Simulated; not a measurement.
# CaSiN: what a guessed cell relaxes into, part 3 of 3

Aim: relax a trial structure of CaSiN and see where it ends.

DFT PBE, scalar-relativistic, plane waves, PAW.

### Step 6. Relaxation on the finer mesh

The end of the coarse run is made exact in the group found at a tolerance of 0.06 Å and reduced to its primitive cell.

File input.yaml:

```yaml
crystal:
  lattice:
    - [3.2284494312, 0.0, 0.0]
    - [0.0, 3.2284494312, 0.0]
    - [0.0, 0.0, 6.4392162866]
  atoms:
    - { symbol: Ca, position: [0.0, 0.0, 0.0] }
    - { symbol: Si, position: [0.0, 0.0, 0.5] }
    - { symbol: "N", position: [0.5, 0.5, 0.0], spin: 0.86 }
basis:
  ecutwfc: 420
kpoints:
  mp_grid: { grid: [14, 14, 8] }
hamiltonian:
  xc: pbe
scf:
  occupations: { method: gaussian, width: 0.1 }
output:
  forces: true
  stress: true
  eigenvalues: true
  populations: true
magnetization:
  spin_polarized: true
relax:
  adjacent_minimum: "off"
  f_tol: 0.01
  max_steps: 80
  cell: { stress_tol: 0.05 }
```

Run with:

```
$ dft run input.yaml --threads 1 --pin off --max-ram 2560MiB --backend cpu --events-out ev --progress --plain --runs-dir out
```

The log of the run:

```text
Warning: RAYON_NUM_THREADS=1 ignored (pool sized by the plan → 1); use --threads N
Engine: dft, x86_64-unknown-linux-gnu
Pseudopotentials: kind: paw
Pseudopotential: Ca, paw, valence charge 10, recommended cutoff 420 eV (normal), Ca.paw
Pseudopotential: Si, paw, valence charge 4, recommended cutoff 420 eV (normal), Si.paw
Pseudopotential: N, paw, valence charge 5, recommended cutoff 420 eV (normal), N.paw
Functional definition: PBE
  parameter kappa = 0.804
  parameter beta = 0.06672455060314922
  exchange = pbe_x(kappa = kappa, mu = beta*pi^2/3)
  correlation = pbe_c(beta = beta)
Crystal: 3 atoms, lattice volume = 67.115 Å³
Basis set: ecut = 420 eV, 1325 PW (Γ), exchange–correlation on 48×48×90 points (8 copies of the dense FFT grid, shifted against one another)
Bands: 14, of which v1, the nominal top of the filled ones, is band 10 counted from 1 (9 counted from 0)
Symmetry: 16 space group operations
Space group: P4/mmm (ITA 123), of the structure as read, at distance tolerance 4.1e-5 Å
Magnetic group: BNS 123.339 (UNI 999), of the structure as read, at distance tolerance 4.1e-5 Å
k-points: 180 of 1568
Non-local potential: Ca, projectors of the file, l = 0: 3, l = 1: 2, l = 2: 2
Non-local potential: Si, projectors of the file, l = 0: 2, l = 1: 2, l = 2: 2
Non-local potential: N, projectors of the file, l = 0: 2, l = 1: 2, l = 2: 1
PAW form: soft (Blöchl's): semilocal exchange-correlation on the pseudo side does not see the compensation charge
PAW one-centre angular grid: Ca, 110 points (default); XC on 64 Gauss nodes
PAW one-centre angular grid: Si, 110 points (default); XC on 64 Gauss nodes
PAW one-centre angular grid: N, 110 points (default); XC on 64 Gauss nodes
Initial density: superposition of atomic densities (chi_scale 0.1, normalization cell, long waves kept (reshape's long-wave potential 0.04 eV rms))
Starting moments: Σ|m| = 0.86 μB on 1 of 3 sites
Initial wavefunctions: pseudopotential atomic-orbital guess
Functional: x = pbe(κ = 0.804, μ = 0.2195149727645171), c = pbe(β = 0.06672455060314922)
SCF iter   1: F=—  HF=-2837.848194 eV  |F-HF|=—  |Δ(HF+E_count)|=         —  Δρ=5.42e-2 (↑2.77e-2 ↓5.42e-2)  dr2=1.93e1  dr2_m=2.40e-1  M=0.053 μB ∫|m|=0.301 μB  β_m=0.30  ethr=3.10e-3  ⟨swp⟩=8.5  Hψ=37819  notcnv=0
preconditioner: auto → Kerker (q_TF=auto, 2.211 Å⁻¹)  [metal: Δε(μ)=0.007 eV  Ē_g=7.660 eV  σ=0.100 eV  W_gap=0.04  n_scr=16 (ndim 8)  ℏωp=15.0 eV  f_vac=0.000  D(μ)=1.65/eV (n_scr^D=8)]
spin=Collinear: Kerker preconditioning applied to the charge; magnetization (m = ρ↑ − ρ↓) channel mixes plain (no charge-response kernel on spin).
SCF iter   2: F=—  HF=-2835.911101 eV  |F-HF|=—  |Δ(HF+E_count)|=    1.94e0  Δρ=3.43e-2 (↑2.46e-2 ↓3.43e-2)  dr2=1.12e1  dr2_m=1.08e-1  M=0.111 μB ∫|m|=0.287 μB  β_m=0.30  ethr=3.10e-3  ⟨swp⟩=2.5  Hψ=11545  notcnv=0  defer=65
SCF iter   3: F=—  HF=-2834.681232 eV  |F-HF|=—  |Δ(HF+E_count)|=    1.23e0  Δρ=4.21e-2 (↑3.66e-2 ↓4.21e-2)  dr2=7.95e0  dr2_m=1.40e-2  M=0.786 μB ∫|m|=0.787 μB  β_m=1.00  ethr=3.10e-3  ⟨swp⟩=3.7  Hψ=14437  notcnv=0  defer=72
SCF iter   4: F=—  HF=-2835.855837 eV  |F-HF|=—  |Δ(HF+E_count)|=    1.17e0  Δρ=4.96e-2 (↑2.35e-2 ↓4.96e-2)  dr2=1.41e1  dr2_m=1.36e-1  M=0.096 μB ∫|m|=0.225 μB  β_m=0.30  ethr=3.10e-3  ⟨swp⟩=2.9  Hψ=13280  notcnv=0  defer=95
SCF iter   5: F=—  HF=-2834.083103 eV  |F-HF|=—  |Δ(HF+E_count)|=    1.77e0  Δρ=1.22e-2 (↑9.90e-3 ↓1.22e-2)  dr2=1.62e0  dr2_m=3.12e-3  M=0.437 μB ∫|m|=0.484 μB  β_m=0.30  ethr=3.10e-3  ⟨swp⟩=3.7  Hψ=13290  notcnv=0  defer=75
SCF iter   6: F=—  HF=-2833.973998 eV  |F-HF|=—  |Δ(HF+E_count)|=   1.09e-1  Δρ=1.06e-2 (↑1.06e-2 ↓5.82e-3)  dr2=3.88e-1  dr2_m=3.82e-3  M=0.541 μB ∫|m|=0.586 μB  β_m=1.00  ethr=3.10e-3  ⟨swp⟩=2.2  Hψ=8965  notcnv=0  defer=55
SCF iter   7: F=—  HF=-2833.958754 eV  |F-HF|=—  |Δ(HF+E_count)|=   1.52e-2  Δρ=6.31e-3 (↑3.91e-3 ↓6.31e-3)  dr2=9.42e-2  dr2_m=9.66e-3  M=0.644 μB ∫|m|=0.713 μB  β_m=1.00  ethr=2.04e-3  ⟨swp⟩=1.6  Hψ=5395  notcnv=0  defer=64
SCF iter   8: F=—  HF=-2833.968239 eV  |F-HF|=—  |Δ(HF+E_count)|=   9.48e-3  Δρ=7.52e-3 (↑2.06e-3 ↓7.52e-3)  dr2=1.57e-1  dr2_m=1.01e-2  M=0.763 μB ∫|m|=0.864 μB  β_m=1.00  ethr=4.96e-4  ⟨swp⟩=1.3  Hψ=7795  notcnv=0  defer=53
SCF iter   9: F=—  HF=-2833.969536 eV  |F-HF|=—  |Δ(HF+E_count)|=   1.30e-3  Δρ=5.46e-3 (↑1.66e-3 ↓5.46e-3)  dr2=8.46e-2  dr2_m=5.97e-3  M=0.837 μB ∫|m|=0.973 μB  β_m=1.00  ethr=4.96e-4  ⟨swp⟩=1.0  Hψ=4988  notcnv=0  defer=53
SCF iter  10: F=—  HF=-2833.968660 eV  |F-HF|=—  |Δ(HF+E_count)|=   8.76e-4  Δρ=2.27e-3 (↑1.49e-3 ↓2.27e-3)  dr2=1.03e-2  dr2_m=1.91e-3  M=0.862 μB ∫|m|=1.030 μB  β_m=1.00  ethr=4.45e-4  ⟨swp⟩=1.0  Hψ=5000  notcnv=0  defer=53
SCF iter  11: F=—  HF=-2833.971052 eV  |F-HF|=—  |Δ(HF+E_count)|=   2.39e-3  Δρ=9.80e-4 (↑9.80e-4 ↓6.88e-4)  dr2=4.01e-4  dr2_m=3.97e-4  M=0.866 μB ∫|m|=1.056 μB  β_m=0.30  ethr=5.41e-5  ⟨swp⟩=1.7  Hψ=7009  notcnv=0  defer=49
Mixer restart at iter 11: flushing history
spin-set hold released at iteration 11 (site moments contracting): the magnetisation degrees of freedom join the quasi-Newton model from the next iteration; the mixer history was flushed
SCF iter  12: F=—  HF=-2833.973672 eV  |F-HF|=—  |Δ(HF+E_count)|=   2.62e-3  Δρ=1.17e-3 (↑8.90e-4 ↓1.17e-3)  dr2=2.08e-4  dr2_m=6.37e-4  M=0.877 μB ∫|m|=1.075 μB  β_m=0.65  ethr=2.11e-6  ⟨swp⟩=2.2  Hψ=6712  notcnv=0  defer=49
SCF iter  13: F=—  HF=-2833.976667 eV  |F-HF|=—  |Δ(HF+E_count)|=   2.99e-3  Δρ=1.19e-3 (↑1.19e-3 ↓7.76e-4)  dr2=1.55e-4  dr2_m=5.84e-4  M=0.889 μB ∫|m|=1.100 μB  β_m=0.82  ethr=1.09e-6  ⟨swp⟩=2.0  Hψ=7023  notcnv=0  defer=49
SCF iter  14: F=—  HF=-2833.978115 eV  |F-HF|=—  |Δ(HF+E_count)|=   1.45e-3  Δρ=1.47e-3 (↑2.07e-4 ↓1.47e-3)  dr2=5.09e-3  dr2_m=3.38e-4  M=0.916 μB ∫|m|=1.151 μB  β_m=0.69  ethr=8.17e-7  ⟨swp⟩=2.6  Hψ=7919  notcnv=0  defer=49  recentre
SCF iter  15: F=—  HF=-2833.977868 eV  |F-HF|=—  |Δ(HF+E_count)|=   2.47e-4  Δρ=2.78e-4 (↑1.93e-4 ↓2.78e-4)  dr2=6.71e-5  dr2_m=3.21e-5  M=0.902 μB ∫|m|=1.145 μB  β_m=0.95  ethr=8.17e-7  ⟨swp⟩=2.0  Hψ=6783  notcnv=0  defer=49
SCF iter  16: F=—  HF=-2833.977960 eV  |F-HF|=—  |Δ(HF+E_count)|=   9.17e-5  Δρ=1.25e-4 (↑7.83e-5 ↓1.25e-4)  dr2=1.34e-5  dr2_m=5.11e-6  M=0.899 μB ∫|m|=1.157 μB  β_m=0.97  ethr=3.53e-7  ⟨swp⟩=2.0  Hψ=7087  notcnv=0  defer=52
SCF iter  17: F=—  HF=-2833.977980 eV  |F-HF|=—  |Δ(HF+E_count)|=   2.01e-5  Δρ=8.83e-5 (↑8.83e-5 ↓4.57e-5)  dr2=9.51e-6  dr2_m=2.02e-6  M=0.893 μB ∫|m|=1.158 μB  β_m=0.99  ethr=7.04e-8  ⟨swp⟩=2.0  Hψ=7105  notcnv=0  defer=53
SCF iter  18: F=—  HF=-2833.977987 eV  |F-HF|=—  |Δ(HF+E_count)|=   6.59e-6  Δρ=2.42e-5 (↑2.42e-5 ↓2.28e-5)  dr2=1.83e-7  dr2_m=2.56e-7  M=0.893 μB ∫|m|=1.164 μB  β_m=0.86  ethr=5.01e-8  ⟨swp⟩=2.0  Hψ=7000  notcnv=0  defer=53
SCF iter  19: F=—  HF=-2833.977987 eV  |F-HF|=—  |Δ(HF+E_count)|=   6.80e-7  Δρ=1.76e-5 (↑1.76e-5 ↓1.39e-5)  dr2=6.46e-8  dr2_m=1.44e-7  M=0.892 μB ∫|m|=1.165 μB  β_m=0.93  ethr=5.26e-10  ⟨swp⟩=6.9  Hψ=29327  notcnv=0
iter 20 did not close the SCF: its close was put off until two iterations running show no level that it waits for move by more than its bar (scf_convergence_deferred on its scf_iter line)
SCF iter  20: F=-2833.977988 eV  HF=-2833.977988 eV  |F-HF|=2.50e-9  |Δ(HF+E_count)|=   3.15e-7  Δρ=1.95e-6 (↑1.89e-6 ↓1.95e-6)  dr2=1.18e-8  dr2_m=1.42e-9  M=0.891 μB ∫|m|=1.165 μB  β_m=0.97  ethr=3.40e-10  ⟨swp⟩=5.1  Hψ=22216  notcnv=0
SCF iter  21: F=-2833.977988 eV  HF=-2833.977988 eV  |F-HF|=5.94e-10  |Δ(HF+E_count)|=   1.42e-8  Δρ=7.28e-7 (↑5.86e-7 ↓7.28e-7)  dr2=3.86e-10  dr2_m=1.98e-10  M=0.891 μB ∫|m|=1.165 μB  ethr=6.19e-11  ⟨swp⟩=1.8  Hψ=15092  notcnv=0
SCF 1 converged in 21 iterations: F = -2833.977988 eV  dr2 = 3.86e-10
relax step   1: F+E_penalty+E_count = -2833.97798776 eV  Δ(F+E_penalty+E_count) = +0.000e0 eV  max|allowed force component| = 2.673e-29 eV/Å  Δτ_max = 0.0000 Å  P = +0.460 GPa  Ω = 67.115 Å³  (21 SCF iters, dr2 threshold 1.00e-7 eV, accepted)
[... 19 lines left out ...]
relax step   2: F+E_penalty+E_count = -2833.97868275 eV  Δ(F+E_penalty+E_count) = -6.950e-4 eV  max|allowed force component| = 2.425e-30 eV/Å  Δτ_max = 0.0000 Å  P = +0.136 GPa  Ω = 67.567 Å³  energy of the carried Pulay correction = -3.846e-4 eV  (9 SCF iters, dr2 threshold 3.00e-7 eV, accepted)
[... 13 lines left out ...]
relax step   3: F+E_penalty+E_count = -2833.97866680 eV  Δ(F+E_penalty+E_count) = +1.595e-5 eV  max|allowed force component| = 2.650e-30 eV/Å  Δτ_max = 0.0000 Å  P = -0.008 GPa  Ω = 67.744 Å³  energy of the carried Pulay correction = -5.390e-4 eV  (8 SCF iters, dr2 threshold 1.11e-7 eV, accepted)
[... 13 lines left out ...]
relax step   4: F+E_penalty+E_count = -2833.97924071 eV  Δ(F+E_penalty+E_count) = -5.739e-4 eV  max|allowed force component| = 6.840e-30 eV/Å  Δτ_max = 0.0000 Å  P = +0.006 GPa  Ω = 67.744 Å³  stress off target by 3.19e-2 GPa  SCF on the basis re-selected at this cell (its energy is not comparable with the rows above)  (7 SCF iters)
basis re-selected at this cell: Δ(F+E_penalty+E_count) = -5.739e-4 eV, ΔP = +0.014 GPa vs the last step (what re-selecting the basis moved, of the pressure what is left beyond the Pulay correction that the steps carried, after the strain that the cell walked since its last selection, with what the two solves' SCF thresholds leave and, on support functions, any second-order correction that the steps lacked; it is no measure of the basis error at this ecutwfc). This SCF's stress stands 3.19e-2 GPa from its target on what of the cell is left free (relax.cell.stress_tol is 5.00e-2 GPa) and its largest allowed force component is 6.84e-30 eV/Å (relax.f_tol is 1.00e-2 eV/Å): within both
SCF converged after 7 iterations
Magnetization: 0.8835 μB (9.9418 up, 9.0582 down)
Absolute magnetization: 1.1928 μB (∫|ρ↑−ρ↓|, with the PAW one-centre terms)
Spin contamination: 0.1429 ħ² per cell (⟨S²⟩ above its minimum at these occupations)
Per-site moments (μB) at R_I (Å): [(0.02025254447154228, 0.9458622115416434), (-0.06786094260352683, 1.3286991288228907), (0.8285906799943645, 0.9458622115416434)]
Free energy (F): -2833.979241 eV
Harris-Foulkes:  -2833.979241 eV  (|F-HF|=1.36e-11)
Internal energy: -2833.965413 eV  (E = F + TS)
E sigma→0 (E₀):  -2833.972327 eV
Entropy (-TS):   -0.013828 eV (-4.609 meV/atom)
Fermi energy:    4.258664 eV
--- Per-component energies (eV) ---
  E_band       = -156.779966
  E_kinetic    = 441.867549
  E_local      = -1487.485406  (includes V_loc(G=0)·N_el)
  E_nonlocal   = 136.426551
  E_hartree    = 563.384281
  E_xc         = -249.301419
  E_vxc        = -289.801163  (∫ρ·V_xc dr)
  E_paw        = -1496.810462  (= ΣΔE_a)
  E_vpaw       = -84.556302  (= ΣTr[D̂ρ^β])
  E_aug_tail   = 0.000089  (compensation charges beyond the density's cutoff)
  E_ewald      = -742.046596
  E_smearing   = -0.013828  (= −TS)
  E_closure    = 0.000000  (closes the sum)
  Σ components = -2833.979241   (vs F -2833.979241, Δ=0.00e0)
--- Forces (eV/Å), atoms counted from 1 ---
  atom   1  Ca    -0.00000000     0.00000000     0.00000000
  atom   2  Si    -0.00000000    -0.00000000     0.00000000
  atom   3  N      0.00000000    -0.00000000     0.00000000
  max |Σ_I F_I| component: 7.88e-30 eV/Å
--- Stress (GPa, compression-positive) ---
        0.024631       0.000000      -0.000000
        0.000000       0.024631       0.000000
       -0.000000       0.000000      -0.031934
  P = ⅓ Tr σ = 0.0058 GPa (0.058 kbar)
--- Band table (eV; the first three rows and the last of 360) ---
  k-point 0 ↑: bands = ["-34.1018", "-15.3677", "-14.9396", "-14.9396", "-8.5253", "-3.7612", "1.7683", "4.1841", "4.1841", "4.7212", "7.9668", "8.1556", "8.4080", "8.4080"]
  k-point 1 ↑: bands = ["-34.1018", "-15.3680", "-14.9395", "-14.9395", "-8.5244", "-3.7608", "1.8319", "4.1846", "4.1846", "4.4722", "7.9711", "8.3875", "8.3875", "8.5066"]
  k-point 2 ↑: bands = ["-34.1018", "-15.3686", "-14.9395", "-14.9395", "-8.5219", "-3.7600", "2.0219", "3.9276", "4.1861", "4.1861", "7.9816", "8.3402", "8.3402", "9.3493"]
  k-point 179 ↓: bands = ["-33.9599", "-15.3624", "-15.3624", "-15.2458", "-6.9162", "-0.2040", "3.3867", "3.3867", "4.2820", "4.2820", "4.7829", "5.2118", "9.0427", "9.2583"]
--- Relaxed structure (3 steps of the walk, 3 accepted, 1 SCFs on fresh bases) ---
  F+E_penalty+E_count = -2833.97924071 eV   max|allowed force component| = 6.840e-30 eV/Å   (the final SCF, on the basis selected at the relaxed cell)
  cell:  # Å, volume = 67.7440 Å³
    - [3.2427907095718833, -1.8168863510631539e-34, 1.2240076470320196e-33]
    - [-1.8168863510631539e-34, 3.2427907095718833, 7.650047793950123e-34]
    - [2.4413112683514917e-33, 1.5258195427196825e-33, 6.4421775942928035]
  atoms:
    - { symbol: Ca, position: [-7.14859343872886e-35, -3.398312670363465e-37, -1.338717558527879e-38] }
    - { symbol: Si, position: [2.453072001101867e-34, 7.78699074751854e-36, 0.49999999999999994] }
    - { symbol: N, position: [0.49999999999999994, 0.49999999999999994, -2.4340319246043867e-39] }
--- Löwdin populations: 3 sites ---
  site symbol       q [e]    m [muB]
     0     Ca      8.3383    -0.0048
     1     Si      4.1285    -0.1534
     2      N      6.1900     1.0510
  spilling = 0.018061 (of n_electrons = 19.000000)
```

It took 70 s on 1 thread of Intel Xeon Platinum 8488C (Sapphire Rapids), shared host; peak memory 0.63 GiB.

Step by step:

| step | energy from step 1 (eV/cell) | largest force component (eV/Å) | pressure (GPa) | volume (Å³) |
| --- | --- | --- | --- | --- |
| 1 | 0.0000 | 0.0000 | 0.46 | 67.12 |
| 2 | -0.0007 | 0.0000 | 0.14 | 67.57 |
| 3 | -0.0007 | 0.0000 | -0.01 | 67.74 |
| 4 | -0.0013 | 0.0000 | 0.01 | 67.74 |

Step 1 is the start. Step 4 repeats the geometry before it on a plane-wave basis chosen anew for that cell, so its energy need not be comparable with the rows above.

|  | before | after | change |
| --- | --- | --- | --- |
| a (Å) | 3.228 | 3.243 | +0.4 % |
| b (Å) | 3.228 | 3.243 | +0.4 % |
| c (Å) | 6.439 | 6.442 | 0.0 % |
| volume (Å³/atom) | 22.37 | 22.58 | +0.9 % |
| shortest distance (Å) | 2.283 | 2.293 | +0.4 % |
| space group (0.01 Å) | P4/mmm | P4/mmm | same |

Forces and stress were held to the start's 16 operations: a distortion of lower symmetry was not tested.

Per atom:

```csv
atom,moment in the atom's sphere (μB),Löwdin electrons
Ca1,0.02,8.34
Si2,-0.07,4.13
N3,0.83,6.19
```

The Löwdin counts miss 0.34 of the 19 electrons, which the atomic orbitals do not span, so they are no charges.

### Step 7. Results

What follows sums up all 3 parts. Changes of volume or cell count from the first structure of part 1.

| quantity | value |
| --- | --- |
| symmetry at the end (tolerance 0.05 Å) | space group P4/mmm (No. 123) |
| conventional cell | a = 3.243 Å, b = 3.243 Å, c = 6.442 Å, α = 90.00°, β = 90.00°, γ = 90.00° |
| volume | 22.58 Å³/atom |
| energy over the elements (uncorrected; H, N, O, F and Cl as molecules) | +0.90 eV/atom |
| gap on the mesh | none (metal) |
| total moment | 0.88 μB/cell |

What this shows: The space group P4/mmm (No. 123) is kept, and the volume per atom grows by 48.0 % from the first guess. The formation energy is positive, so the separate elements lie lower. No finished test with a distortion of lower symmetry is shown, so the end may be a saddle point. Other magnetic orders were not searched.
